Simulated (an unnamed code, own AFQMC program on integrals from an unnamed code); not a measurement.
# InH2+ (singlet): AFQMC on the coupled-cluster ladder at scale of all distances = 2.422, def2-TZVP, part 2 of 2

unnamed code, Gaussian basis, and an in-house AFQMC program on its integrals; all values are calculated; def2-TZVP, frozen cores.

### 13 UHF

in.yaml reads:

```yaml
crystal:
  periodic: [false, false, false]
  atoms:
    - {symbol: In, position_ang: [0.000000, 0.000000, 0.000000]}
    - {symbol: H, position_ang: [0.000000, 0.000000, -4.033599]}
    - {symbol: H, position_ang: [0.000000, 0.000000, 4.033599]}
basis:
  gaussian: {orbitals: def2-TZVP}
total_charge: 1
magnetization: {spin_polarized: true, initial_magnetization: 0}
hamiltonian: {xc: hf}
output: {orbitals: {seedname: orbitals}}
```

Started as:

```console
$ dft run in.yaml --threads 1 --pin off --events-out ev --progress --plain --max-ram 1843MiB
```

Standard output:

```text
Functional definition: HF
  name "HF"
  cite "Fock, Z. Phys. 61, 126 (1930) doi:10.1007/BF01340294"
  parent pbe
  exchange = exact_x
  correlation = 0
632 factors; their error is unknown
mean field evaluation 1: about -5163.8035 eV, gradient 2.6e0 eV
mean field evaluation 2: about -5163.8919 eV, gradient 8.8e-1 eV
mean field evaluation 4: about -5163.9066 eV, gradient 1.4e-1 eV
mean field evaluation 8: about -5164.1346 eV, gradient 4.3e-2 eV
mean field evaluation 16: about -5164.1346 eV, gradient 7.2e-6 eV
mean field evaluation 32: about -5164.1340 eV, gradient 5.5e-1 eV
mean field -5170.66188836 eV, -190.0183195967 hartree, gradient 1.9e-5 eV, S^2 1.000050; 2 other end points of the search recorded, 0 dependent functions left out
reference -5170.66188836 eV, -190.0183195967 hartree; 11, 11 occupied and 51, 51 virtual orbitals, 632 factors
Total energy: -5170.66188836 eV, -190.0183195967 hartree
```

Run time: 0.76 s. Hardware: 1 thread of Arm Neoverse V1, shared host; peak memory 0.28 GiB.

From the report: ⟨S²⟩ of the determinant 1.000 (pure singlet: 0.00). The determinant is far from a pure spin state, so its energy mixes those of several spin states (harmless only where they are near-degenerate, as at dissociation).

### 14 CCSD(T) on UHF

in.yaml, as its differences from that of step 13:

```diff
@@ -10,3 +10,2 @@
 magnetization: {spin_polarized: true, initial_magnetization: 0}
-hamiltonian: {xc: hf}
-output: {orbitals: {seedname: orbitals}}
+correlation: {method: ccsd_t, electrons: outside_noble_gas, hamiltonian_folder: ham}
```

Same command.

Standard output (excerpt; [...] marks lines left out):

```text
Functional definition: HF
  name "HF"
  cite "Fock, Z. Phys. 61, 126 (1930) doi:10.1007/BF01340294"
  parent pbe
[...]
587 factors; integrals over basis functions are off by at most 2.4e-4 eV
[...]
mean field -5170.66210796 eV, -190.0183276668 hartree, gradient 2.9e-6 eV, S^2 1.000050; 13 other end points of the search recorded, 0 dependent functions left out
determinant -5170.66210796 eV, -190.0183276668 hartree, with singles and doubles -5171.59238664 eV, -190.0525147777 hartree
determinant -5166.59746037 eV, -189.8689546230 hartree, with singles and doubles -5166.70614978 eV, -189.8729488851 hartree
determinant -5166.59612026 eV, -189.8689053750 hartree, with singles and doubles -5166.69802367 eV, -189.8726502560 hartree
determinant -5163.98460073 eV, -189.7729338025 hartree, with singles and doubles -5169.65345991 eV, -189.9812605349 hartree
determinant -5164.13481329 eV, -189.7784540121 hartree, with singles and doubles -5170.04532070 eV, -189.9956611532 hartree
determinant -5163.74406439 eV, -189.7640942550 hartree, with singles and doubles -5170.10818815 eV, -189.9979714895 hartree
9 core orbitals not correlated: weight in the atoms' cores, before any rotation towards them, 1.000 or more for the frozen orbitals, at most 0.000 for the correlated occupied ones
reference -5170.66210796 eV, -190.0183276668 hartree; 2, 2 occupied and 51, 51 virtual orbitals, 587 factors
second order -0.64190476 eV of doubles, -0.00000000 eV of singles
cycle   1  -0.89543091 eV  change   -2.3e-2 eV  update   1.2e-2
[...]
cycle   9  -0.89911076 eV  change   -1.2e-7 eV  update   2.6e-6
perturbative correction -0.00039458 eV, -0.0000145005 hartree
Total energy: -5171.56161329 eV, -190.0513838782 hartree
```

It took 5 s on 1 thread of Arm Neoverse V1, shared host; peak memory 0.28 GiB.

From the report: ⟨S²⟩ of the determinant 1.000 (pure singlet: 0.00); correlation -0.8995 eV; T1 0.004; largest double amplitude 0.06. The determinant is far from a pure spin state, so its energy mixes those of several spin states (harmless only where they are near-degenerate, as at dissociation).

This run also writes the integrals to the folder ham.

### 15 Full CI

in.yaml reads:

```yaml
hamiltonian:
  integrals:
    folder: ../ham
correlation: {method: fci}
```

The command is unchanged.

Standard output:

```text
Functional definition: HF
  name "HF"
  cite "Fock, Z. Phys. 61, 126 (1930) doi:10.1007/BF01340294"
  parent pbe
  exchange = exact_x
  correlation = 0
reference -5170.66210796 eV, -190.0183276668 hartree; 2, 2 occupied and 51, 51 virtual orbitals, 587 factors
```

It took 2.3 min on 1 thread of Arm Neoverse V1, shared host.

The run was cut at its time limit; it gives no energy for the table.

### 16 CCSDT(Q) on UHF

in.yaml reads:

```yaml
crystal:
  periodic: [false, false, false]
  atoms:
    - {symbol: In, position_ang: [0.000000, 0.000000, 0.000000]}
    - {symbol: H, position_ang: [0.000000, 0.000000, -4.033599]}
    - {symbol: H, position_ang: [0.000000, 0.000000, 4.033599]}
basis:
  gaussian: {orbitals: def2-TZVP}
total_charge: 1
magnetization: {spin_polarized: true, initial_magnetization: 0}
correlation: {method: ccsdt_q, electrons: outside_noble_gas}
```

Same command.

Standard output (excerpt; [...] marks lines left out):

```text
Functional definition: HF
  name "HF"
  cite "Fock, Z. Phys. 61, 126 (1930) doi:10.1007/BF01340294"
  parent pbe
[...]
970 factors; integrals over basis functions are off by at most 2.1e-7 eV
[...]
mean field -5170.66210986 eV, -190.0183277367 hartree, gradient 1.5e-6 eV, S^2 1.000050; 13 other end points of the search recorded, 0 dependent functions left out
determinant -5170.66210986 eV, -190.0183277367 hartree, with singles and doubles -5171.59239084 eV, -190.0525149321 hartree
determinant -5166.59746290 eV, -189.8689547159 hartree, with singles and doubles -5166.70615221 eV, -189.8729489747 hartree
determinant -5166.59612285 eV, -189.8689054701 hartree, with singles and doubles -5166.69802614 eV, -189.8726503468 hartree
determinant -5163.98460179 eV, -189.7729338412 hartree, with singles and doubles -5169.65346670 eV, -189.9812607842 hartree
determinant -5164.13481254 eV, -189.7784539844 hartree, with singles and doubles -5170.04533215 eV, -189.9956615738 hartree
determinant -5163.74406616 eV, -189.7640943200 hartree, with singles and doubles -5170.10819727 eV, -189.9979718245 hartree
9 core orbitals not correlated: weight in the atoms' cores, before any rotation towards them, 1.000 or more for the frozen orbitals, at most 0.000 for the correlated occupied ones
reference -5170.66210986 eV, -190.0183277367 hartree; 2, 2 occupied and 51, 51 virtual orbitals, 970 factors
second order -0.64190704 eV of doubles, -0.00000000 eV of singles
cycle   1  -0.79675544 eV  change   -1.5e-1 eV  update   4.7e-2
[...]
cycle  17  -0.89964005 eV  change   -2.4e-7 eV  update   3.4e-7
perturbative correction -0.00000729 eV, -0.0000002678 hartree
Total energy: -5171.56175719 eV, -190.0513891663 hartree
```

Wall time 42 s (1 thread of Arm Neoverse V1, shared host); peak memory 0.34 GiB.

From the report: ⟨S²⟩ of the determinant 1.000 (pure singlet: 0.00); correlation -0.8996 eV; T1 0.004; largest double amplitude 0.10. The determinant is far from a pure spin state, so its energy mixes those of several spin states (harmless only where they are near-degenerate, as at dissociation).

### 17 Phaseless AFQMC, CISD trial on UHF

It reads the integrals that the CCSD(T) run on this determinant wrote.

Started as:

```console
$ afqmc ham --method phaseless --trial cisd --walkers 60 --populations 1 --least-time 40 --time-step 0.005 --steps-per-block 50 --equilibration-blocks 40 --max-blocks 300 --target-error 0.00048 --factor-cut 1e-05 --start spin_pure --seed 4338 --release-times 0.24,0.51,0.99,1.62,2.4 --release-step 0.03 --release-every 4 --taylor-order 6
```

Standard output:

```text
orbitals 53  electrons 2 2  factors 394 of 587
reference energy -190.01832767 Eh
CCSD correlation -0.03304170 Eh in 10 cycles, weight of the determinant in the CISD state 0.9558
energy of the start -190.051362 Eh
 block  time / (1/Eh)  mean weight  energy / Eh
     1     0.250  1.0002  -190.051364
     2     0.500  0.9993  -190.051370
     3     0.750  1.0003  -190.051369
     4     1.000  1.0006  -190.051375
     5     1.250  0.9991  -190.051380
     6     1.500  1.0000  -190.051364
     7     1.750  0.9982  -190.051373
     8     2.000  1.0016  -190.051385
     9     2.250  1.0005  -190.051378
    10     2.500  0.9992  -190.051371
    11     2.750  0.9987  -190.051384
    16     4.000  0.9998  -190.051382
    21     5.250  0.9988  -190.051387
    26     6.500  1.0000  -190.051399
    31     7.750  1.0003  -190.051400
    36     9.000  0.9999  -190.051397
    41    10.250  0.9993  -190.051344
    46    11.500  0.9991  -190.051396
    51    12.750  0.9991  -190.051365
    56    14.000  0.9999  -190.051391
    61    15.250  1.0002  -190.051391
    66    16.500  0.9997  -190.051429
    71    17.750  0.9993  -190.051370
    76    19.000  0.9999  -190.051417
    81    20.250  0.9999  -190.051427
    86    21.500  1.0004  -190.051400
    91    22.750  1.0003  -190.051354
    96    24.000  0.9998  -190.051379
   101    25.250  0.9992  -190.051373
   106    26.500  1.0004  -190.051390
   111    27.750  0.9998  -190.051328
   116    29.000  1.0000  -190.051312
   121    30.250  1.0001  -190.051389
   126    31.500  0.9993  -190.051379
   131    32.750  1.0005  -190.051469
   136    34.000  1.0014  -190.051431
   141    35.250  0.9990  -190.051434
   146    36.500  0.9987  -190.051409
   151    37.750  1.0000  -190.051381
   156    39.000  1.0000  -190.051430
   161    40.250  1.0009  -190.051369
   166    41.500  1.0000  -190.051440
   171    42.750  1.0011  -190.051391
   176    44.000  1.0003  -190.051384
   181    45.250  0.9993  -190.051374
   186    46.500  0.9999  -190.051347
   191    47.750  1.0007  -190.051366
   196    49.000  1.0010  -190.051396
blocks merged  error / Eh  count
     1  0.000003  160
     2  0.000004  80
     4  0.000005  40
     8  0.000006  20
    16  0.000007  10
released: time / (1/Eh)  energy / Eh  error  mean overlap
  0.24  -190.051394  0.000006  1.0072
  0.51  -190.051392  0.000007  1.0099
  0.99  -190.051390  0.000007  1.0086
  1.62  -190.051389  0.000009  1.0019
  2.40  -190.051396  0.000007  0.9957
energy -190.051396 +/- 0.000006 Eh
```

Energy -5171.5619 ± 0.0002 eV. Caveats: constraint bias not in the error.

### 18 Phaseless AFQMC, single-determinant trial on UHF

It reads the integrals that the CCSD(T) run on this determinant wrote.

Started as:

```console
$ afqmc ham --method phaseless --trial hf --walkers 120 --populations 1 --least-time 40 --time-step 0.005 --steps-per-block 20 --equilibration-blocks 160 --max-blocks 600 --target-error 0.00144 --factor-cut 1e-05 --start spin_pure --seed 5706 --taylor-order 6
```

Standard output:

```text
orbitals 53  electrons 2 2  factors 394 of 587
reference energy -190.01832767 Eh
CCSD correlation -0.03304170 Eh in 10 cycles, weight of the determinant in the CISD state 0.9558
energy of the start -190.018331 Eh
 block  time / (1/Eh)  mean weight  energy / Eh
     1     0.100  1.0005  -190.021378
     2     0.200  1.0003  -190.023693
     3     0.300  0.9993  -190.026197
     4     0.400  1.0000  -190.028319
     5     0.500  1.0007  -190.030810
     6     0.600  1.0005  -190.032348
     7     0.700  1.0003  -190.033414
     8     0.800  1.0003  -190.034274
     9     0.900  1.0001  -190.034923
    10     1.000  0.9999  -190.035715
    15     1.500  1.0010  -190.042909
    29     2.900  1.0002  -190.048829
    43     4.300  0.9999  -190.060545
    57     5.700  0.9998  -190.045601
    71     7.100  1.0003  -190.048146
    85     8.500  0.9999  -190.049839
    99     9.900  1.0005  -190.048458
   113    11.300  1.0002  -190.052936
   127    12.700  0.9993  -190.055105
   141    14.100  0.9995  -190.052212
   155    15.500  0.9991  -190.048345
   169    16.900  1.0006  -190.046870
   183    18.300  1.0004  -190.051584
   197    19.700  0.9995  -190.054081
   211    21.100  1.0003  -190.052529
   225    22.500  1.0007  -190.048036
   239    23.900  1.0008  -190.055505
   253    25.300  1.0006  -190.050548
   267    26.700  0.9996  -190.052060
   281    28.100  1.0002  -190.053313
   295    29.500  1.0002  -190.048515
   309    30.900  1.0001  -190.049034
   323    32.300  0.9999  -190.048744
   337    33.700  0.9996  -190.053843
   351    35.100  1.0002  -190.052120
   365    36.500  1.0008  -190.048939
   379    37.900  1.0003  -190.053472
   393    39.300  1.0000  -190.049428
   407    40.700  1.0004  -190.048661
   421    42.100  1.0007  -190.053974
   435    43.500  1.0008  -190.046012
   449    44.900  1.0002  -190.047769
   463    46.300  1.0010  -190.050796
   477    47.700  0.9997  -190.054486
   491    49.100  0.9997  -190.068452
   505    50.500  1.0010  -190.050218
   519    51.900  1.0002  -190.055262
   533    53.300  0.9994  -190.066408
   547    54.700  1.0011  -190.055755
blocks merged  error / Eh  count
     1  0.000235  400
     2  0.000305  200
     4  0.000396  100
     8  0.000473  50
    16  0.000606  25
    32  0.000693  12
energy -190.051894 +/- 0.000606 Eh
```

Energy -5171.5755 ± 0.0165 eV. The run doesn't count as converged. Caveats: constraint bias not in the error; error not settled.

### 19 All levels side by side

The full CI on restricted orbitals is not used as the yardstick for these unrestricted rows.

On the UHF determinant, counted from CCSDT(Q) (a yardstick, not exact):

```tsv
level	energy (eV)	from CCSDT(Q) (kJ/mol)	statistical error (kJ/mol)
HF	-5170.6621	+86.8	
MP2	-5171.3040	+24.9	
CCSD	-5171.5612	+0.1	
CCSD(T)	-5171.5616	0.0	
CCSDT(Q)	-5171.5618	0.0	
Phaseless AFQMC, CISD trial, step 0.005, 60 walkers	-5171.5619	0.0	0.0
```

The functionals' totals stand on their own zeros and serve differences with other points: PBE -5195.031 eV; r2SCAN -5196.652 eV; PBE0 -5194.962 eV; B3LYP -5196.971 eV; wB97M-V -5193.181 eV; B2PLYP -5187.289 eV.

### 20 What came out

What follows sums up all 2 parts.

| quantity | value |
| --- | --- |
| CCSD(T) on UHF from CCSDT(Q) | 0.0 kJ/mol |
| Phaseless AFQMC, CISD trial on UHF from CCSDT(Q) | 0.0 ± 0.0 kJ/mol |

**Reading.** On UHF the phaseless walk with the CISD trial lies 0.0 kJ/mol from CCSDT(Q), within three error bars. Error bars are statistical and leave out the constraint, the time step and what remains of the start. In carries a core potential, and spin-orbit coupling is left out.
